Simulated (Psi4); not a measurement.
# IBr (iodine monobromide): HF/3-21G

Aim: the energy change on altering one bond length of IBr (iodine monobromide) at HF/3-21G, from 2 runs. 

Program for the calculation: Psi4 1.11.

12 further runs of the same task are left out: 10 that didn't finish, 2 set aside as unsound or not needed.

**Measured values to compare with.**

From NIST CCCBDB, for the gas: dipole moment 0.74 D.

The results are compared with them further down.

### Step 1. The system as given

IBr has 2 atoms, charge 0, and is taken as a singlet. SMILES: `BrI`. The shape is that of a PBE0-D4/def2-TZVP optimisation.

Bond lengths: Br1–I2 2.464 Å.

### Step 2. Energy and gradient at HF/3-21G

run.py reads:

```python
import numpy as np
from ase.calculators.psi4 import Psi4
from ase import Atoms

mol = Atoms(['Br', 'I'], positions=[
    [0.000000, 0.000000, -0.002890],
    [0.000000, 0.000000, 2.460860],
])
calc = Psi4(atoms=mol, method='scf', basis='3-21G', memory='2200MB', num_threads=1, charge=0, multiplicity=1, label='bri')
calc.psi4.set_options({'puream': True, 'e_convergence': 1e-09, 'd_convergence': 1e-08, 'scf_type': 'pk'})
mol.calc = calc

forces = mol.get_forces()
print(f'energy: {mol.get_potential_energy():.6f} eV')
print('forces / eV A^-1')
print(np.round(forces, 5))
```

Command:

```sh
$ python run.py
```

bri.dat:

```text
[...]
  Running in c1 symmetry.
[...]
  Nuclear repulsion =  398.426677135606326
[...]
  Multiplicity = 1
[...]
  Nalpha       = 44
  Nbeta        = 44
[...]
    Number of basis functions: 53
[...]
   @RHF iter   1: -9447.29004596424056   -2.76162e+00   6.39175e-03 ADIIS/DIIS
[...]
   @RHF iter   8: -9447.33946624588680   -5.63887e-11   7.76003e-09 DIIS
[...]
    Orbital Energies [Eh]
    ---------------------
    Doubly Occupied:
       1A   -1170.045191     2A   -486.805133     3A   -180.088138
       4A   -168.330631     5A   -168.329274     6A   -168.329274
       7A    -64.813285     8A    -58.001687     9A    -57.999463
      10A    -57.999463    11A    -37.860190    12A    -32.753104
      13A    -32.747020    14A    -32.747020    15A    -24.203641
      16A    -24.201553    17A    -24.201553    18A    -24.195744
      19A    -24.195744    20A     -9.808520    21A     -7.391906
      22A     -7.378278    23A     -7.378278    24A     -7.291603
      25A     -5.429138    26A     -5.410660    27A     -5.410660
      28A     -3.120938    29A     -3.115698    30A     -3.115698
      31A     -3.100707    32A     -3.100707    33A     -2.472798
      34A     -2.465348    35A     -2.465348    36A     -2.445612
[...]
  @RHF Final Energy: -9447.33946624588680
   => Energetics <=
    Nuclear Repulsion Energy =            398.4266771356063259
    One-Electron Energy =              -13841.0008551932805858
    Two-Electron Energy =                3995.2347118117863829
    Total Energy =                      -9447.3394662458867970
[...]
 Multipole Moments:
 ------------------------------------------------------------------------------------
     Multipole            Electronic (a.u.)      Nuclear  (a.u.)        Total (a.u.)
 ------------------------------------------------------------------------------------
 L = 1.  Multiply by 2.5417464519 to convert [e a0] to [Debye]
 Dipole X            :         -0.0000000            0.0000000           -0.0000000
 Dipole Y            :          0.0000000            0.0000000            0.0000000
 Dipole Z            :          6.2596540           -5.8583590            0.4012950
 Magnitude           :                                                    0.4012950
[...]
  -Total Gradient:
     Atom            X                  Y                   Z
    ------   -----------------  -----------------  -----------------
       1        0.000000000000    -0.000000000000     0.056104059628
       2       -0.000000000000     0.000000000000    -0.056104060070
[...]
```

On the terminal:

```text
energy: -257075.201119 eV
forces / eV A^-1
[[-0.       0.      -2.88499]
 [ 0.      -0.       2.88499]]
```

It took 3.3 s on 1 thread of AMD EPYC 7B13 (Zen 3), shared host; peak memory 0.24 GiB.

### Step 3. The distorted shape, same level

bri.inp reads:

```
memory 2200 mb

molecule {
  Br     0.00000000     0.00000000    -5.59234211
  I      0.00000000     0.00000000     4.65035143
  units bohr
  symmetry c1
  no_reorient
  no_com
}

set globals {
  basis              3-21G
  reference          rhf
  puream             true
  e_convergence      1e-09
  d_convergence      1e-06
  scf_type           pk
  level_shift        0.3
  level_shift_cutoff 1e-09
  maxiter            150
}

e_tot, wfn = gradient('hf', return_wfn=True)
print_variables()
```

Command:

```sh
$ psi4 -n 1 bri.inp bri.out
```

bri.out:

```text
[...]
  Running in c1 symmetry.
[...]
  Nuclear repulsion =  181.104705784256055
[...]
  Multiplicity = 1
[...]
  Nalpha       = 44
  Nbeta        = 44
[...]
    Number of basis functions: 53
[...]
   @RHF iter   1: -9446.94770037426679   -2.90861e+00   9.26075e-03 DIIS/ADIIS/SHIFT
[...]
   @RHF iter  40: -9447.18430371900649   -9.76797e-10   5.12922e-07 DIIS/SHIFT
[...]
    Orbital Energies [Eh]
    ---------------------
    Doubly Occupied:
       1A   -1170.054811     2A   -486.792453     3A   -180.096453
       4A   -168.339006     5A   -168.337787     6A   -168.337787
       7A    -64.798436     8A    -57.986876     9A    -57.985022
      10A    -57.985022    11A    -37.866597    12A    -32.759285
      13A    -32.753566    14A    -32.753566    15A    -24.210271
      16A    -24.208359    17A    -24.208359    18A    -24.202617
      19A    -24.202617    20A     -9.789375    21A     -7.371469
      22A     -7.359833    23A     -7.359833    24A     -7.293832
      25A     -5.429473    26A     -5.413531    27A     -5.413531
      28A     -3.101343    29A     -3.096715    30A     -3.096715
      31A     -3.082780    32A     -3.082780    33A     -2.472282
      34A     -2.466369    35A     -2.466369    36A     -2.448555
[...]
  @RHF Final Energy: -9447.18430371900649
   => Energetics <=
    Nuclear Repulsion Energy =            181.1047057842560548
    One-Electron Energy =              -13406.9436353401160886
    Two-Electron Energy =                3778.6546258368553026
    Total Energy =                      -9447.1843037190046743
[...]
 Multipole Moments:
 ------------------------------------------------------------------------------------
     Multipole            Electronic (a.u.)      Nuclear  (a.u.)        Total (a.u.)
 ------------------------------------------------------------------------------------
 L = 1.  Multiply by 2.5417464519 to convert [e a0] to [Debye]
 Dipole X            :         -0.0000000            0.0000000           -0.0000000
 Dipole Y            :         -0.0000000            0.0000000           -0.0000000
 Dipole Z            :        -49.9875046           50.7366519            0.7491473
 Magnitude           :                                                    0.7491473
[...]
  -Total Gradient:
     Atom            X                  Y                   Z
    ------   -----------------  -----------------  -----------------
       1        0.000000000001     0.000000000000    -0.010040912268
       2       -0.000000000001    -0.000000000000     0.010040916301
[...]
```

Wall time 2.8 s (1 thread of AMD EPYC 7B13 (Zen 3), shared host); peak memory 0.2 GiB.

### Step 4. What came out

Level: HF/3-21G.

| quantity | value |
| --- | --- |
| first shape: total energy | -9447.33947 Eh |
| first shape: dipole moment | 1.02 D |
| first shape: HOMO energy | -10.21 eV |
| first shape: LUMO energy | -0.16 eV |
| first shape: HOMO–LUMO gap | 10.05 eV |
| first shape: largest force on an atom | 2.885 eV/Å |
| distorted shape: total energy | -9447.18430 Eh |
| distorted shape: dipole moment | 1.90 D |
| distorted shape: HOMO energy | -8.44 eV |
| distorted shape: largest force on an atom | 0.516 eV/Å |
| energy change with the Br1–I2 bond stretched from 2.464 to 5.420 Å | 4.222 eV |

What this shows: One bond (distorted shape) is far stretched, which a spin-restricted single reference describes badly; a broken-symmetry solution may lie lower. With the Br1–I2 bond stretched from 2.464 to 5.420 Å the energy rises by 4.22 eV (97 kcal/mol). The first shape isn't relaxed at this level, so the change isn't measured from a minimum. A restricted reference can't describe the breaking bond well at this length. The largest force (first shape) is 2.88 eV/Å: the shape isn't a stationary point for this species at this level. Relativity is left out (first shape) although the molecule holds a heavy atom. Experiment gives 0.74 D for the dipole moment (NIST CCCBDB), so the computed value is 0.28 D (38 %) too high. Relativity is left out (distorted shape) although the molecule holds a heavy atom.
